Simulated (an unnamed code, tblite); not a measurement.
# Mo2(NH2)6 (Mo2N6H12): rung by rung, part 2 of 2

Aim: run the singlet of Mo2(NH2)6 (Mo2N6H12) at one geometry on many levels, and compare frontier levels, spin and run time.

unnamed code, Gaussian basis; as each input shows.

### 14 MP2/def2-TZVP

Input file in.yaml:

```yaml
crystal:
  periodic: [false, false, false]
  atoms:
    - {symbol: Mo, position_ang: [-0.210519, -0.712637, 0.815801]}
    - {symbol: N, position_ang: [-2.144826, -0.473892, 1.043950]}
    - {symbol: N, position_ang: [0.927323, -0.002684, 2.248231]}
    - {symbol: N, position_ang: [0.366431, -2.404323, 0.005966]}
    - {symbol: Mo, position_ang: [0.210525, 0.712588, -0.815814]}
    - {symbol: N, position_ang: [-1.307014, 1.945452, -0.649263]}
    - {symbol: N, position_ang: [0.196558, -0.476441, -2.376757]}
    - {symbol: N, position_ang: [1.961532, 1.411835, -0.272166]}
    - {symbol: H, position_ang: [-2.680109, -0.975841, 1.762526]}
    - {symbol: H, position_ang: [-2.782829, 0.057016, 0.440977]}
    - {symbol: H, position_ang: [1.001271, -0.455257, 3.167238]}
    - {symbol: H, position_ang: [1.440263, 0.885766, 2.254567]}
    - {symbol: H, position_ang: [0.279096, -3.304643, 0.492422]}
    - {symbol: H, position_ang: [0.873400, -2.532505, -0.876646]}
    - {symbol: H, position_ang: [-2.000379, 1.982090, 0.105982]}
    - {symbol: H, position_ang: [-1.447062, 2.735386, -1.290530]}
    - {symbol: H, position_ang: [-0.092906, -1.460131, -2.408867]}
    - {symbol: H, position_ang: [0.393597, -0.139170, -3.326645]}
    - {symbol: H, position_ang: [2.563538, 1.067094, 0.483608]}
    - {symbol: H, position_ang: [2.452110, 2.140300, -0.804610]}
basis:
  gaussian: {orbitals: def2-TZVP, initial_orbitals: start.molden}
correlation: {method: mp2}
scf: {omitted_lower_state_checks: [starts]}
output: {orbitals: {seedname: orbitals}}
```

Started as:

```console
dft run in.yaml --threads 4 --pin off --events-out ev --progress --plain --max-ram 8704MiB
```

The log of the run:

```text
Functional definition: HF
  name "HF"
  cite "Fock, Z. Phys. 61, 126 (1930) doi:10.1007/BF01340294"
  parent pbe
  exchange = exact_x
  correlation = 0
these checks for a lower state are left out or cut short: starts
2502 factors; integrals over basis functions are off by at most 1.4e-3 eV
mean field evaluation 1: about -12757.0747 eV, gradient 3.2e1 eV
mean field evaluation 2: about -12758.7461 eV, gradient 1.9e0 eV
mean field evaluation 4: about -12759.4137 eV, gradient 2.0e0 eV
mean field evaluation 8: about -12759.4238 eV, gradient 4.7e-4 eV
mean field -12759.42380979 eV, -468.9001763617 hartree, gradient 7.8e-6 eV, S^2 0.000000; 0 other end points of the search recorded, 0 dependent functions left out; unrestricted orbitals would lower it
mean field evaluation 16: about -12760.4893 eV, gradient 2.6e0 eV
unrestricted determinant -12760.68120989 eV, -468.9463849630 hartree, S^2 1.5909
6 core orbitals not correlated: weight in the atoms' cores, before any rotation towards them, 1.000 or more for the frozen orbitals, at most 0.000 for the correlated occupied ones
reference -12759.42380979 eV, -468.9001763617 hartree; 35, 35 occupied and 297, 297 virtual orbitals, 2502 factors
second order -66.62766471 eV of doubles, -0.00000000 eV of singles
Total energy: -12826.05147450 eV, -471.3486978778 hartree
Checks for a lower state left out: starts
```

Run time: 35 s. Hardware: 4 threads of Arm Neoverse V2, shared host; peak memory 1.6 GiB.

Report: Hartree-Fock HOMO -8.74 eV, LUMO 1.42 eV. Doubts: restricted state is unstable towards broken spin symmetry.

### 15 RPA/def2-TZVP

in.yaml: that of step 14 with these lines changed.

```diff
@@ -25,4 +25,4 @@
   gaussian: {orbitals: def2-TZVP, initial_orbitals: start.molden}
-correlation: {method: mp2}
+hamiltonian: {xc: pbe}
+correlation: {method: rpa}
 scf: {omitted_lower_state_checks: [starts]}
-output: {orbitals: {seedname: orbitals}}
```

Launched as before.

The log of the run:

```text
Functional definition: PBE
  name "PBE"
  cite "Perdew, Burke & Ernzerhof, Phys. Rev. Lett. 77, 3865 (1996) doi:10.1103/PhysRevLett.77.3865"
  parent pbe
  parameter kappa = 0.804
  parameter beta = 0.06672455060314922
  exchange = pbe_x(kappa = kappa, mu = beta*pi^2/3)
  correlation = pbe_c(beta = beta)
these checks for a lower state are left out or cut short: starts
2502 factors; integrals over basis functions are off by at most 1.4e-3 eV
mean field evaluation 1: about -12848.4688 eV, gradient 1.2e1 eV
mean field evaluation 2: about -12848.7149 eV, gradient 2.6e-1 eV
mean field evaluation 4: about -12848.6940 eV, gradient 1.2e-3 eV
mean field evaluation 8: about -12848.6940 eV, gradient 1.2e-6 eV
mean field -12848.69402174 eV, -472.1807961415 hartree, gradient 1.2e-6 eV, S^2 0.000000; 0 other end points of the search recorded, 0 dependent functions left out
6 core orbitals not correlated: weight in the atoms' cores, before any rotation towards them, 1.000 or more for the frozen orbitals, at most 0.000 for the correlated occupied ones
reference -12756.06316375 eV, -468.7766748977 hartree; 35, 35 occupied and 297, 297 virtual orbitals, 2502 factors
Total energy: -12848.12007857 eV, -472.1597041188 hartree
Checks for a lower state left out: starts
```

It took 24 s on 4 threads of Arm Neoverse V2, shared host; peak memory 1.5 GiB.

### 16 Levels side by side

| level | functions | HOMO (eV) | LUMO (eV) | gap (eV) | time |
| --- | --- | --- | --- | --- | --- |
| PBE-D4/def2-SVP | 206 | -4.84 | -1.05 | 3.78 | 4 s |
| PBE-D4/def2-TZVP | 338 | -5.06 | -1.29 | 3.77 | 7.5 s |
| PBE-D4/def2-TZVPD | 410 | -5.14 | -1.39 | 3.76 | 10 s |
| r2SCAN-D4/def2-TZVP | 338 | -5.21 | -1.20 | 4.02 | 12 s |
| PBE0-D4/def2-SVP | 206 | -6.03 | -0.38 | 5.66 | 6 s |
| PBE0-D4/def2-TZVP | 338 | -6.20 | -0.58 | 5.62 | 11 s |
| PBE0-D4/def2-TZVPD | 410 | -6.27 | -0.65 | 5.61 | 15 s |
| HSE06-D4/def2-TZVP | 338 | -5.81 | -0.95 | 4.86 | 12 s |
| LC-ωPBE/def2-TZVP | 338 | -8.72 | 1.14 | 9.85 | 9.5 s |
| PBE-QIDH/def2-TZVPD | 410 | -7.99 | 0.64 | 8.63 | 38 s |

Energy pieces by basis (eV):

| basis | HF | MP2 correlation | total |
| --- | --- | --- | --- |
| def2-TZVP | -12759.4238 | -66.6277 | -12826.0515 (MP2) |

### 17 Binding energy

Free atoms were run apart at each level; binding is atoms less cluster, divided by the number of atoms, without zero-point or spin-orbit terms.

| level | binding an atom (eV) |
| --- | --- |
| HF/def2-TZVP | 1.841 |
| PBE-D4/def2-SVP | 3.785 |
| PBE-D4/def2-TZVP | 3.769 |
| PBE-D4/def2-TZVPD | 3.776 |
| r2SCAN-D4/def2-TZVP | 3.557 |
| PBE0-D4/def2-SVP | 3.559 |
| PBE0-D4/def2-TZVP | 3.546 |
| PBE0-D4/def2-TZVPD | 3.552 |
| HSE06-D4/def2-TZVP | 3.550 |
| LC-ωPBE/def2-TZVP | 3.474 |
| MP2/def2-TZVP | 3.665 |

### 18 What came out

The summary covers parts 1 to 2.

```
                                                 quantity                                value
gap in def2-TZVP, named functionals, smallest and largest  3.77 eV (PBE-D4), 9.85 eV (LC-ωPBE)
                        correlation energy, MP2/def2-TZVP                            -66.63 eV
                binding an atom, functionals in def2-TZVP   3.47 (LC-ωPBE) to 3.77 eV (PBE-D4)
          PBE0 total energy, smallest basis above largest      11.89 eV (def2-SVP, def2-TZVPD)
```

What this shows: Over the named functionals in def2-TZVP the gap runs from 3.77 eV (PBE-D4) to 9.85 eV (LC-ωPBE); exact exchange widens it.

The slowest run with a step of its own, PBE-QIDH/def2-TZVPD, took 38 s; the quickest functional in def2-TZVP took 7.5 s (shared host).
